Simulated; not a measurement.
# Hf3Te2: relaxation and set-up runs, part 2 of 4

The task: find the equilibrium structure of Hf3Te2, then run the references that a scan would need.

DFT LDA, scalar-relativistic, plane waves, PAW.

## Step 3: Full relaxation

input.yaml: that of step 2 with these lines changed.

```diff
@@ -14,3 +14,3 @@
 kpoints:
-  mp_grid: { grid: [8, 8, 8] }
+  mp_grid: { grid: [14, 14, 14] }
 hamiltonian:
@@ -24 +24,6 @@
   eigenvalues: true
+relax:
+  adjacent_minimum: "off"
+  f_tol: 0.005
+  max_steps: 80
+  cell: { stress_tol: 0.05 }
```

Started as:

```
> dft run input.yaml --threads 4 --pin off --max-ram 8192MiB --backend cpu --events-out ev --progress --plain --runs-dir out
```

The log of the run:

```text
Warning: <dir> the record states the generating functional pbe (its physics header spells it `PBE`), which answers neither for hamiltonian.xc's functional nor for the lda family's — results may be inconsistent (PPs are generated against a specific XC)
Warning: <dir> the record states the generating functional pbe (its physics header spells it `PBE`), which answers neither for hamiltonian.xc's functional nor for the lda family's — results may be inconsistent (PPs are generated against a specific XC)
Warning: RAYON_NUM_THREADS=4 ignored (pool sized by the plan → 4); use --threads N
basis.fft_grid_basis auto: the FFT boxes are laid along the combinations [[1, 0, 1], [0, 1, 1], [0, 0, 1]] of the cell's own vectors, 3.684, 3.684 and 9.714 Å long. The dense box has 25×25×72 points. Along the cell's own vectors, as sized, it would have 72×72×72, 8.29 times as many. Of the 16 symmetry operations that the crystal satisfies within crystal.symmetry.tolerance (time reversal apart; of a slab, those that keep its plane) the dense box along the cell's own vectors carries 16, and the one as laid loses 12 of those. basis.fft_grid_basis: typed keeps the cell's own vectors: state it where this run's energies or levels are differenced outside the engine with another run's, or held beside a run that keeps those vectors.
Engine: dft, aarch64-unknown-linux-gnu
Pseudopotentials: kind: paw
Pseudopotential: Hf, paw, valence charge 26, recommended cutoff 420 eV (normal), <dir>
Pseudopotential: Te, paw, valence charge 16, recommended cutoff 420 eV (normal), <dir>
Functional definition: SPW92
  exchange = slater_x
  correlation = pw_c
Crystal: 5 atoms, lattice volume = 126.987 Å³
Basis set: ecut = 420 eV, 2499 PW (Γ), FFT grids on a1+a3, a2+a3, a3
Bands: 66, of which v1, the nominal top of the filled ones, is band 55 counted from 1 (54 counted from 0)
Symmetry: 16 space group operations
Space group: I4/mmm (ITA 139), of the structure as read, at distance tolerance 5.0e-5 Å
k-points: 244 of 2744
Non-local potential: Hf, projectors of the file, l = 0: 3, l = 1: 2, l = 2: 2, l = 3: 3
Non-local potential: Te, projectors of the file, l = 0: 2, l = 1: 2, l = 2: 2, l = 3: 1
PAW form: soft (Blöchl's): semilocal exchange-correlation on the pseudo side does not see the compensation charge
PAW frozen core: Hf, regenerated for the run's functional, and the local potential with it (the file was generated under x = pbe(κ = 0.804, μ = 0.2195149727645171), c = pbe(β = 0.06672455060314922))
PAW frozen core: Te, regenerated for the run's functional, and the local potential with it (the file was generated under x = pbe(κ = 0.804, μ = 0.2195149727645171), c = pbe(β = 0.06672455060314922))
PAW one-centre angular grid: Hf, 590 points (default); XC on 64 Gauss nodes
PAW one-centre angular grid: Te, 590 points (default); XC on 64 Gauss nodes
Initial density: superposition of atomic densities (chi_scale 0.1, normalization cell, long waves 14 % of neutral atoms (reshape's long-wave potential 1.14 eV rms, cloud 3.13 Å wide))
Initial wavefunctions: pseudopotential atomic-orbital guess
Functional: x = slater, c = lda
SCF iter   1: F=—  HF=-60119.310003 eV  |F-HF|=—  |Δ(HF+E_count)|=         —  Δρ=1.38e-1  dr2=2.92e2  ethr=3.10e-3  ⟨swp⟩=6.4  Hψ=54914  notcnv=0
preconditioner: auto → LDOS  [metal: Δε(μ)=0.005 eV  Ē_g=19.875 eV  σ=0.100 eV  W_gap=0.03  n_scr=42 (ndim 8)  ℏωp=32.6 eV  f_vac=0.045  D(μ)=1.57/eV (n_scr^D=4)  β→1.0]
SCF iter   2: F=—  HF=-60221.918945 eV  |F-HF|=—  |Δ(HF+E_count)|=    1.03e2  Δρ=2.88e-1  dr2=1.23e3  ethr=3.10e-3  ⟨swp⟩=15.8  Hψ=139691  notcnv=0  defer=1297  recentre
SCF iter   3: F=—  HF=-60092.344134 eV  |F-HF|=—  |Δ(HF+E_count)|=    1.30e2  Δρ=5.22e-2  dr2=8.00e0  ethr=3.10e-3  ⟨swp⟩=14.2  Hψ=123586  notcnv=0  defer=794
SCF iter   4: F=—  HF=-60090.402423 eV  |F-HF|=—  |Δ(HF+E_count)|=    1.94e0  Δρ=2.30e-2  dr2=1.08e0  ethr=3.10e-3  ⟨swp⟩=6.0  Hψ=38666  notcnv=0  defer=884
SCF iter   5: F=—  HF=-60090.181806 eV  |F-HF|=—  |Δ(HF+E_count)|=   2.21e-1  Δρ=1.52e-2  dr2=3.57e-1  ethr=9.78e-4  ⟨swp⟩=4.7  Hψ=24839  notcnv=0  defer=890
SCF iter   6: F=—  HF=-60090.142115 eV  |F-HF|=—  |Δ(HF+E_count)|=   3.97e-2  Δρ=1.00e-2  dr2=1.43e-1  ethr=3.25e-4  ⟨swp⟩=5.5  Hψ=38105  notcnv=0  defer=881
SCF iter   7: F=—  HF=-60090.084530 eV  |F-HF|=—  |Δ(HF+E_count)|=   5.76e-2  Δρ=3.74e-3  dr2=2.87e-2  ethr=1.30e-4  ⟨swp⟩=2.4  Hψ=29119  notcnv=0  defer=816
SCF iter   8: F=—  HF=-60090.075541 eV  |F-HF|=—  |Δ(HF+E_count)|=   8.99e-3  Δρ=1.01e-3  dr2=2.08e-3  ethr=2.61e-5  ⟨swp⟩=2.1  Hψ=21286  notcnv=0  defer=807
SCF iter   9: F=—  HF=-60090.074931 eV  |F-HF|=—  |Δ(HF+E_count)|=   6.10e-4  Δρ=3.72e-4  dr2=2.53e-4  ethr=1.89e-6  ⟨swp⟩=2.2  Hψ=23490  notcnv=0  defer=804
SCF iter  10: F=—  HF=-60090.074849 eV  |F-HF|=—  |Δ(HF+E_count)|=   8.17e-5  Δρ=6.55e-5  dr2=4.83e-6  ethr=2.30e-7  ⟨swp⟩=2.1  Hψ=28219  notcnv=0  defer=803
SCF iter  11: F=—  HF=-60090.074852 eV  |F-HF|=—  |Δ(HF+E_count)|=   2.47e-6  Δρ=1.64e-5  dr2=2.46e-7  ethr=4.39e-9  ⟨swp⟩=2.2  Hψ=26109  notcnv=0  defer=803
SCF iter  12: F=-60090.074852 eV  HF=-60090.074852 eV  |F-HF|=2.26e-9  |Δ(HF+E_count)|=   6.35e-9  Δρ=4.87e-6  dr2=1.62e-8  ethr=9.09e-11  ⟨swp⟩=16.1  Hψ=101308  notcnv=0
SCF 1 converged in 12 iterations: F = -60090.074852 eV  dr2 = 1.62e-8
relax step   1: F+E_penalty+E_count = -60090.07485167 eV  Δ(F+E_penalty+E_count) = +0.000e0 eV  max|allowed force component| = 2.789e-1 eV/Å  Δτ_max = 0.0000 Å  P = -4.888 GPa  Ω = 126.987 Å³  (12 SCF iters, dr2 threshold 1.00e-7 eV, accepted)
Crystal: 5 atoms, lattice volume = 111.207 Å³
Basis set: ecut = 420 eV, 2189 PW (Γ), FFT grids on a1+a3, a2+a3, a3
Initial density: handed on by an earlier stage of this run
Initial wavefunctions: those handed on with the density
SCF iter   1: F=—  HF=-60091.312791 eV  |F-HF|=—  |Δ(HF+E_count)|=         —  Δρ=3.17e-2  dr2=1.37e1  ethr=3.10e-3  ⟨swp⟩=6.7  Hψ=54229  notcnv=0  defer=125
preconditioner: auto → LDOS  [metal: Δε(μ)=0.002 eV  Ē_g=21.101 eV  σ=0.100 eV  W_gap=0.01  n_scr=42 (ndim 8)  ℏωp=35.9 eV  f_vac=0.030  D(μ)=2.75/eV (n_scr^D=20)  β→1.0]
SCF iter   2: F=—  HF=-60090.347237 eV  |F-HF|=—  |Δ(HF+E_count)|=   9.66e-1  Δρ=2.73e-2  dr2=3.29e0  ethr=3.10e-3  ⟨swp⟩=3.9  Hψ=35548  notcnv=0  defer=911
SCF iter   3: F=—  HF=-60089.899983 eV  |F-HF|=—  |Δ(HF+E_count)|=   4.47e-1  Δρ=5.00e-3  dr2=5.26e-2  ethr=2.99e-3  ⟨swp⟩=3.0  Hψ=22405  notcnv=0  defer=855
SCF iter   4: F=—  HF=-60089.893618 eV  |F-HF|=—  |Δ(HF+E_count)|=   6.37e-3  Δρ=1.25e-3  dr2=1.16e-3  ethr=4.78e-5  ⟨swp⟩=2.0  Hψ=27845  notcnv=0  defer=843
SCF iter   5: F=—  HF=-60089.893838 eV  |F-HF|=—  |Δ(HF+E_count)|=   2.20e-4  Δρ=5.72e-4  dr2=2.91e-4  ethr=1.06e-6  ⟨swp⟩=2.1  Hψ=28795  notcnv=0  defer=843
SCF iter   6: F=—  HF=-60089.893525 eV  |F-HF|=—  |Δ(HF+E_count)|=   3.13e-4  Δρ=1.57e-4  dr2=2.71e-5  ethr=2.64e-7  ⟨swp⟩=2.6  Hψ=30373  notcnv=0  defer=843
SCF iter   7: F=—  HF=-60089.893517 eV  |F-HF|=—  |Δ(HF+E_count)|=   7.39e-6  Δρ=5.24e-5  dr2=2.24e-6  ethr=2.47e-8  ⟨swp⟩=2.0  Hψ=28676  notcnv=0  defer=843
SCF iter   8: F=-60089.893518 eV  HF=-60089.893518 eV  |F-HF|=9.26e-8  |Δ(HF+E_count)|=   4.98e-7  Δρ=1.41e-5  dr2=2.06e-7  ethr=4.55e-10  ⟨swp⟩=12.3  Hψ=89618  notcnv=0
SCF 2 converged in 8 iterations: F = -60089.893518 eV  dr2 = 2.06e-7
relax step   2: F+E_penalty+E_count = -60089.89351782 eV  Δ(F+E_penalty+E_count) = +1.813e-1 eV  max|allowed force component| = 8.927e-1 eV/Å  Δτ_max = 0.0848 Å  P = +9.430 GPa  Ω = 111.207 Å³  energy of the carried Pulay correction = +4.688e-3 eV  (8 SCF iters, dr2 threshold 5.00e-7 eV, rejected (line search))
Crystal: 5 atoms, lattice volume = 120.946 Å³
Basis set: ecut = 420 eV, 2347 PW (Γ), FFT grids on a1+a3, a2+a3, a3
SCF iter   1: F=—  HF=-60090.922911 eV  |F-HF|=—  |Δ(HF+E_count)|=         —  Δρ=2.09e-2  dr2=6.62e0  ethr=3.10e-3  ⟨swp⟩=8.0  Hψ=55796  notcnv=0  defer=45
preconditioner: auto → LDOS  [metal: Δε(μ)=0.006 eV  Ē_g=16.376 eV  σ=0.100 eV  W_gap=0.03  n_scr=42 (ndim 8)  ℏωp=30.9 eV  f_vac=0.056  D(μ)=3.09/eV (n_scr^D=22)  β→1.0]
SCF iter   2: F=—  HF=-60090.637622 eV  |F-HF|=—  |Δ(HF+E_count)|=   2.85e-1  Δρ=2.34e-2  dr2=3.80e0  ethr=3.10e-3  ⟨swp⟩=3.4  Hψ=24720  notcnv=0  defer=721
SCF iter   3: F=—  HF=-60090.198068 eV  |F-HF|=—  |Δ(HF+E_count)|=   4.40e-1  Δρ=3.60e-3  dr2=4.67e-2  ethr=3.10e-3  ⟨swp⟩=3.0  Hψ=21778  notcnv=0  defer=862
SCF iter   4: F=—  HF=-60090.194928 eV  |F-HF|=—  |Δ(HF+E_count)|=   3.14e-3  Δρ=2.04e-3  dr2=5.27e-3  ethr=4.24e-5  ⟨swp⟩=2.0  Hψ=27650  notcnv=0  defer=859
SCF iter   5: F=—  HF=-60090.190047 eV  |F-HF|=—  |Δ(HF+E_count)|=   4.88e-3  Δρ=6.82e-4  dr2=4.06e-4  ethr=4.79e-6  ⟨swp⟩=2.0  Hψ=28667  notcnv=0  defer=859
SCF iter   6: F=—  HF=-60090.190022 eV  |F-HF|=—  |Δ(HF+E_count)|=   2.50e-5  Δρ=1.71e-4  dr2=4.36e-5  ethr=3.69e-7  ⟨swp⟩=2.0  Hψ=25647  notcnv=0  defer=859
SCF iter   7: F=—  HF=-60090.190009 eV  |F-HF|=—  |Δ(HF+E_count)|=   1.32e-5  Δρ=5.76e-5  dr2=2.53e-6  ethr=3.96e-8  ⟨swp⟩=2.0  Hψ=26450  notcnv=0  defer=859
SCF iter   8: F=—  HF=-60090.190008 eV  |F-HF|=—  |Δ(HF+E_count)|=   9.98e-7  Δρ=1.77e-5  dr2=2.79e-7  ethr=2.30e-9  ⟨swp⟩=2.0  Hψ=29478  notcnv=0  defer=859
SCF iter   9: F=—  HF=-60090.190007 eV  |F-HF|=—  |Δ(HF+E_count)|=   2.14e-8  Δρ=5.43e-6  dr2=3.61e-8  ethr=2.53e-10  ⟨swp⟩=2.0  Hψ=28200  notcnv=0  defer=859
SCF iter  10: F=—  HF=-60090.190007 eV  |F-HF|=—  |Δ(HF+E_count)|=   1.12e-8  Δρ=2.52e-6  dr2=9.00e-9  ethr=3.28e-11  ⟨swp⟩=2.0  Hψ=28420  notcnv=0  defer=859
SCF iter  11: F=—  HF=-60090.190007 eV  |F-HF|=—  |Δ(HF+E_count)|=   4.03e-9  Δρ=7.79e-7  dr2=7.34e-10  ethr=8.18e-12  ⟨swp⟩=2.0  Hψ=28049  notcnv=0  defer=859
SCF iter  12: F=-60090.190007 eV  HF=-60090.190007 eV  |F-HF|=6.55e-11  |Δ(HF+E_count)|=  9.46e-11  Δρ=2.26e-7  dr2=4.51e-11  ethr=1.00e-12  ⟨swp⟩=11.1  Hψ=91375  notcnv=0
the search or the solves at the SCF's close seem to have found levels that the self-consistency loop had missed (the run counts 2). By its estimate they hold under 1e-12 electrons; where the run keeps them, the occupations were computed again with them
SCF 3 converged in 12 iterations: F = -60090.190007 eV  dr2 = 4.51e-11
relax step   3: F+E_penalty+E_count = -60090.19000747 eV  Δ(F+E_penalty+E_count) = -1.152e-1 eV  max|allowed force component| = 1.876e-2 eV/Å  Δτ_max = 0.0310 Å  P = -1.256 GPa  Ω = 120.946 Å³  energy of the carried Pulay correction = +1.674e-3 eV  (12 SCF iters, accepted)
[... 16 lines left out ...]
relax step   4: F+E_penalty+E_count = -60090.21596965 eV  Δ(F+E_penalty+E_count) = -2.596e-2 eV  max|allowed force component| = 5.843e-2 eV/Å  Δτ_max = 0.0622 Å  P = +0.096 GPa  Ω = 117.190 Å³  energy of the carried Pulay correction = +2.787e-3 eV  (10 SCF iters, dr2 threshold 5.00e-7 eV, accepted)
[... 15 lines left out ...]
relax step   5: F+E_penalty+E_count = -60090.22068532 eV  Δ(F+E_penalty+E_count) = -4.716e-3 eV  max|allowed force component| = 5.004e-2 eV/Å  Δτ_max = 0.0598 Å  P = +0.318 GPa  Ω = 114.999 Å³  energy of the carried Pulay correction = +3.464e-3 eV  (9 SCF iters, dr2 threshold 3.37e-7 eV, accepted)
[... 14 lines left out ...]
relax step   6: F+E_penalty+E_count = -60090.22053477 eV  Δ(F+E_penalty+E_count) = +1.506e-4 eV  max|allowed force component| = 5.633e-2 eV/Å  Δτ_max = 0.0240 Å  P = -0.089 GPa  Ω = 116.027 Å³  energy of the carried Pulay correction = +3.143e-3 eV  (9 SCF iters, dr2 threshold 3.32e-7 eV, accepted)
[... 12 lines left out ...]
relax step   7: F+E_penalty+E_count = -60090.22173765 eV  Δ(F+E_penalty+E_count) = -1.203e-3 eV  max|allowed force component| = 8.023e-3 eV/Å  Δτ_max = 0.0050 Å  P = -0.039 GPa  Ω = 115.919 Å³  energy of the carried Pulay correction = +3.177e-3 eV  (7 SCF iters, dr2 threshold 3.84e-7 eV, accepted)
[... 12 lines left out ...]
relax step   8: F+E_penalty+E_count = -60090.22177345 eV  Δ(F+E_penalty+E_count) = -3.580e-5 eV  max|allowed force component| = 7.290e-4 eV/Å  Δτ_max = 0.0015 Å  P = +0.003 GPa  Ω = 115.857 Å³  energy of the carried Pulay correction = +3.196e-3 eV  (8 SCF iters, dr2 threshold 4.02e-9 eV, accepted)
Initial wavefunctions: pseudopotential atomic-orbital guess (no wavefunctions were taken with the density)
iter 1 solved again at ethr=1.74e-7 eV; its pass at ethr=3.10e-3 eV (dr2=1.91e-4 eV) is discarded
SCF iter   1: F=—  HF=-60090.219117 eV  |F-HF|=—  |Δ(HF+E_count)|=         —  Δρ=9.95e-5  dr2=2.26e-6  ethr=1.74e-7  ⟨swp⟩=3.8  Hψ=102692  notcnv=0
preconditioner: auto → Kerker (q_TF=auto, 2.705 Å⁻¹)  [metal: Δε(μ)=0.002 eV  Ē_g=16.564 eV  σ=0.100 eV  W_gap=0.01  n_scr=42 (ndim 8)  ℏωp=31.6 eV  f_vac=0.005  D(μ)=2.94/eV (n_scr^D=20)]
SCF iter   2: F=—  HF=-60090.219111 eV  |F-HF|=—  |Δ(HF+E_count)|=   5.70e-6  Δρ=6.63e-5  dr2=2.07e-6  ethr=2.06e-9  ⟨swp⟩=3.2  Hψ=36063  notcnv=0
SCF iter   3: F=—  HF=-60090.219111 eV  |F-HF|=—  |Δ(HF+E_count)|=   3.95e-7  Δρ=3.42e-5  dr2=4.31e-7  ethr=1.88e-9  ⟨swp⟩=2.0  Hψ=26425  notcnv=0
SCF iter   4: F=—  HF=-60090.219111 eV  |F-HF|=—  |Δ(HF+E_count)|=   5.02e-8  Δρ=1.40e-5  dr2=7.24e-8  ethr=3.92e-10  ⟨swp⟩=2.5  Hψ=29200  notcnv=0
SCF iter   5: F=—  HF=-60090.219111 eV  |F-HF|=—  |Δ(HF+E_count)|=   9.63e-9  Δρ=3.53e-6  dr2=5.34e-9  ethr=6.58e-11  ⟨swp⟩=2.0  Hψ=28815  notcnv=0
SCF iter   6: F=—  HF=-60090.219111 eV  |F-HF|=—  |Δ(HF+E_count)|=  5.46e-10  Δρ=8.91e-7  dr2=8.35e-10  ethr=4.85e-12  ⟨swp⟩=2.0  Hψ=29437  notcnv=0
SCF iter   7: F=—  HF=-60090.219111 eV  |F-HF|=—  |Δ(HF+E_count)|=  6.26e-10  Δρ=2.91e-7  dr2=1.05e-10  ethr=1.00e-12  ⟨swp⟩=2.0  Hψ=29538  notcnv=0
SCF iter   8: F=-60090.219111 eV  HF=-60090.219111 eV  |F-HF|=2.18e-11  |Δ(HF+E_count)|=  2.91e-11  Δρ=8.10e-8  dr2=2.72e-11  ethr=1.00e-12  ⟨swp⟩=5.2  Hψ=66153  notcnv=0
SCF 9 converged in 8 iterations: F = -60090.219111 eV  dr2 = 2.72e-11
relax step   9: F+E_penalty+E_count = -60090.21911055 eV  Δ(F+E_penalty+E_count) = +2.663e-3 eV  max|allowed force component| = 1.184e-3 eV/Å  Δτ_max = 0.0000 Å  P = -0.009 GPa  Ω = 115.857 Å³  stress off target by 1.72e-2 GPa  SCF on the basis re-selected at this cell (its energy is not comparable with the rows above)  (8 SCF iters)
basis re-selected at this cell: Δ(F+E_penalty+E_count) = +2.663e-3 eV, ΔP = -0.011 GPa vs the last step (what re-selecting the basis moved, of the pressure what is left beyond the Pulay correction that the steps carried, after the strain that the cell walked since its last selection, with what the two solves' SCF thresholds leave and, on support functions, any second-order correction that the steps lacked; it is no measure of the basis error at this ecutwfc). The dense FFT grid was sized anew with the basis: this SCF ran on 25×25×64 points, the steps before it on 25×25×72, so part of this shift can come from that change (see relax.cell in the input reference). This SCF's stress stands 1.72e-2 GPa from its target on what of the cell is left free (relax.cell.stress_tol is 5.00e-2 GPa) and its largest allowed force component is 1.18e-3 eV/Å (relax.f_tol is 5.00e-3 eV/Å): within both
SCF converged after 8 iterations
Free energy (F): -60090.219111 eV
Harris-Foulkes:  -60090.219111 eV  (|F-HF|=2.18e-11)
Internal energy: -60090.204403 eV  (E = F + TS)
E sigma→0 (E₀):  -60090.211757 eV
Entropy (-TS):   -0.014707 eV (-2.941 meV/atom)
Fermi energy:    15.866582 eV
--- Per-component energies (eV) ---
  E_band       = -504.283386
  E_kinetic    = 1583.123327
  E_local      = -26023.682858  (includes V_loc(G=0)·N_el)
  E_nonlocal   = 362.025018
  E_hartree    = 12774.444226
  E_xc         = -1040.365028
  E_vxc        = -974.495504  (∫ρ·V_xc dr)
  E_paw        = -31402.872913  (= ΣΔE_a)
  E_vpaw       = -1000.142727  (= ΣTr[D̂ρ^β])
  E_aug_tail   = 0.000481  (compensation charges beyond the density's cutoff)
  E_ewald      = -16351.605206
  E_core_change = 8.728548  (= ΣΔE_core)
  E_smearing   = -0.014707  (= −TS)
  E_closure    = 0.000000  (closes the sum)
  Σ components = -60090.219111   (vs F -60090.219111, Δ=0.00e0)
--- Forces (eV/Å), atoms counted from 1 ---
  atom   1  Hf     0.00000000     0.00000000     0.00075874
  atom   2  Hf     0.00000000     0.00000000    -0.00075874
  atom   3  Hf    -0.00000000     0.00000000     0.00000000
  atom   4  Te     0.00000000    -0.00000000    -0.00118409
  atom   5  Te     0.00000000    -0.00000000     0.00118409
  max |Σ_I F_I| component: 2.60e-18 eV/Å
--- Stress (GPa, compression-positive) ---
       -0.004578       0.000000       0.000000
        0.000000      -0.004578       0.000000
        0.000000       0.000000      -0.017209
  P = ⅓ Tr σ = -0.0088 GPa (-0.088 kbar)
--- Band table (eV; the first three rows and the last of 244) ---
  k-point 0: bands = ["-46.0217", "-46.0140", "-45.4768", "-21.0958", "-21.0933", "-21.0865", "-21.0860", "-21.0860", "-21.0850", "-21.0817", "-21.0817", "-21.0802", "-21.0788", "-14.7297", "-14.7226", "-14.7226", "-14.6855", "-14.6453", "-14.6453", "-14.2464", "-13.9512", "-13.9512", "2.5993", "3.4334", "3.9802", "3.9802", "3.9839", "3.9839", "3.9858", "3.9867", "3.9872", "3.9910", "3.9946", "3.9962", "3.9962", "4.0011", "4.0011", "4.0384", "4.4947", "4.5117", "4.5117", "4.5292", "4.5367", "4.5581", "4.5581", "9.3611", "12.3043", "12.5596", "13.5218", "14.0696", "14.0696", "14.6670", "14.6670", "14.7948", "17.0225", "17.1518", "17.1518", "17.6288", "17.8854", "18.0851", "18.2178", "18.5606", "18.5606", "19.5716", "20.2403", "21.1075"]
  k-point 1: bands = ["-46.0211", "-46.0137", "-45.4769", "-21.0954", "-21.0929", "-21.0874", "-21.0863", "-21.0858", "-21.0855", "-21.0819", "-21.0815", "-21.0791", "-21.0777", "-14.7532", "-14.7303", "-14.7069", "-14.6986", "-14.6505", "-14.6409", "-14.2324", "-13.9626", "-13.9536", "2.6941", "3.5039", "3.9798", "3.9805", "3.9840", "3.9843", "3.9851", "3.9865", "3.9880", "3.9916", "3.9952", "3.9958", "3.9967", "4.0004", "4.0005", "4.0440", "4.4963", "4.5109", "4.5113", "4.5300", "4.5365", "4.5580", "4.5581", "9.4948", "12.2816", "12.4667", "13.4554", "13.5050", "13.8949", "14.4985", "14.5610", "15.2642", "16.7684", "17.1901", "17.2063", "17.3838", "17.7014", "18.2841", "18.3026", "18.7377", "18.7850", "19.4404", "20.0553", "21.1802"]
  k-point 2: bands = ["-46.0194", "-46.0128", "-45.4769", "-21.0940", "-21.0918", "-21.0893", "-21.0876", "-21.0871", "-21.0846", "-21.0825", "-21.0817", "-21.0759", "-21.0746", "-14.7683", "-14.7518", "-14.7510", "-14.6869", "-14.6652", "-14.6307", "-14.2067", "-13.9879", "-13.9603", "2.9601", "3.6834", "3.9789", "3.9814", "3.9835", "3.9842", "3.9856", "3.9866", "3.9900", "3.9931", "3.9949", "3.9969", "3.9987", "3.9991", "3.9996", "4.0726", "4.5021", "4.5089", "4.5104", "4.5321", "4.5366", "4.5578", "4.5582", "9.8792", "12.1171", "12.1616", "12.7370", "13.1685", "13.6653", "14.1423", "14.5061", "15.5822", "16.2836", "16.3048", "17.5379", "17.5379", "17.8194", "18.4222", "18.6556", "19.1554", "19.2491", "19.3420", "20.0693", "20.9701"]
  k-point 243: bands = ["-46.0217", "-46.0140", "-45.4768", "-21.0946", "-21.0946", "-21.0865", "-21.0861", "-21.0861", "-21.0850", "-21.0816", "-21.0816", "-21.0802", "-21.0788", "-14.7289", "-14.7227", "-14.7227", "-14.6862", "-14.6452", "-14.6452", "-14.2465", "-13.9512", "-13.9512", "2.7331", "3.2540", "3.9802", "3.9802", "3.9838", "3.9838", "3.9858", "3.9867", "3.9909", "3.9946", "3.9960", "3.9960", "4.0012", "4.0012", "4.0018", "4.0090", "4.4903", "4.5117", "4.5117", "4.5292", "4.5367", "4.5581", "4.5581", "10.3305", "10.6953", "13.0845", "13.5069", "14.0350", "14.0350", "14.7220", "14.7220", "14.8410", "17.0237", "17.1484", "17.1484", "17.5628", "17.9529", "18.2142", "18.4295", "18.4536", "18.4536", "19.2525", "19.9572", "21.1132"]
--- Relaxed structure (8 steps of the walk, 7 accepted, 1 SCFs on fresh bases) ---
  F+E_penalty+E_count = -60090.21911055 eV   max|allowed force component| = 1.184e-3 eV/Å   (the final SCF, on the basis selected at the relaxed cell)
  cell:  # Å, volume = 115.8565 Å³
    - [-1.817018960284518, 1.817018960284518, 8.772866969781928]
    - [1.817018960284518, -1.817018960284518, 8.772866969781928]
    - [1.817018960284518, 1.817018960284518, -8.772866969781928]
  atoms:
    - { symbol: Hf, position: [0.9042901873383447, 0.9042901873383447, 2.302639059778134e-35] }
    - { symbol: Hf, position: [0.09570981266165485, 0.09570981266165485, -1.2058838357515074e-35] }
    - { symbol: Hf, position: [0.5, 0.5, -8.403940003875698e-36] }
    - { symbol: Te, position: [0.33034300585369375, 0.33034300585369375, -2.7486981855861844e-35] }
    - { symbol: Te, position: [0.6696569941463062, 0.6696569941463062, 1.7214497671173425e-35] }
```

Run time: 13 min. Hardware: 4 threads of Arm Neoverse N1, shared host; peak memory 1.5 GiB.

Step by step:

```
step  E - E(step 1) (eV/cell)  largest force component (eV/Å)  pressure (GPa)  volume (Å³)
   1                   0.0000                          0.2789           -4.89       126.99
   2                   0.1813                          0.8927            9.43       111.21
   3                  -0.1152                          0.0188           -1.26       120.95
   4                  -0.1411                          0.0584            0.10       117.19
   5                  -0.1458                          0.0500            0.32       115.00
   6                  -0.1457                          0.0563           -0.09       116.03
   7                  -0.1469                          0.0080           -0.04       115.92
   8                  -0.1469                          0.0007            0.00       115.86
   9                  -0.1443                          0.0012           -0.01       115.86
```

Step 1 is the start. Step 9 repeats the geometry before it on a plane-wave basis chosen anew for that cell, so its energy need not be comparable with the rows above. Step 2 was tried and not accepted.

Lengths and angles in the start's conventional setting:

|  | before | after | change |
| --- | --- | --- | --- |
| a (Å) | 3.684 | 3.634 | -1.3 % |
| b (Å) | 3.684 | 3.634 | -1.3 % |
| c (Å) | 18.717 | 17.546 | -6.3 % |
| volume (Å³/atom) | 25.40 | 23.17 | -8.8 % |
| shortest distance (Å) | 2.916 | 2.879 | -1.3 % |
| space group (0.01 Å) | I4/mmm | I4/mmm | same |

Forces and stress were held to the start's 16 operations: a distortion of lower symmetry was not tested.

[end of part 2 of 4]
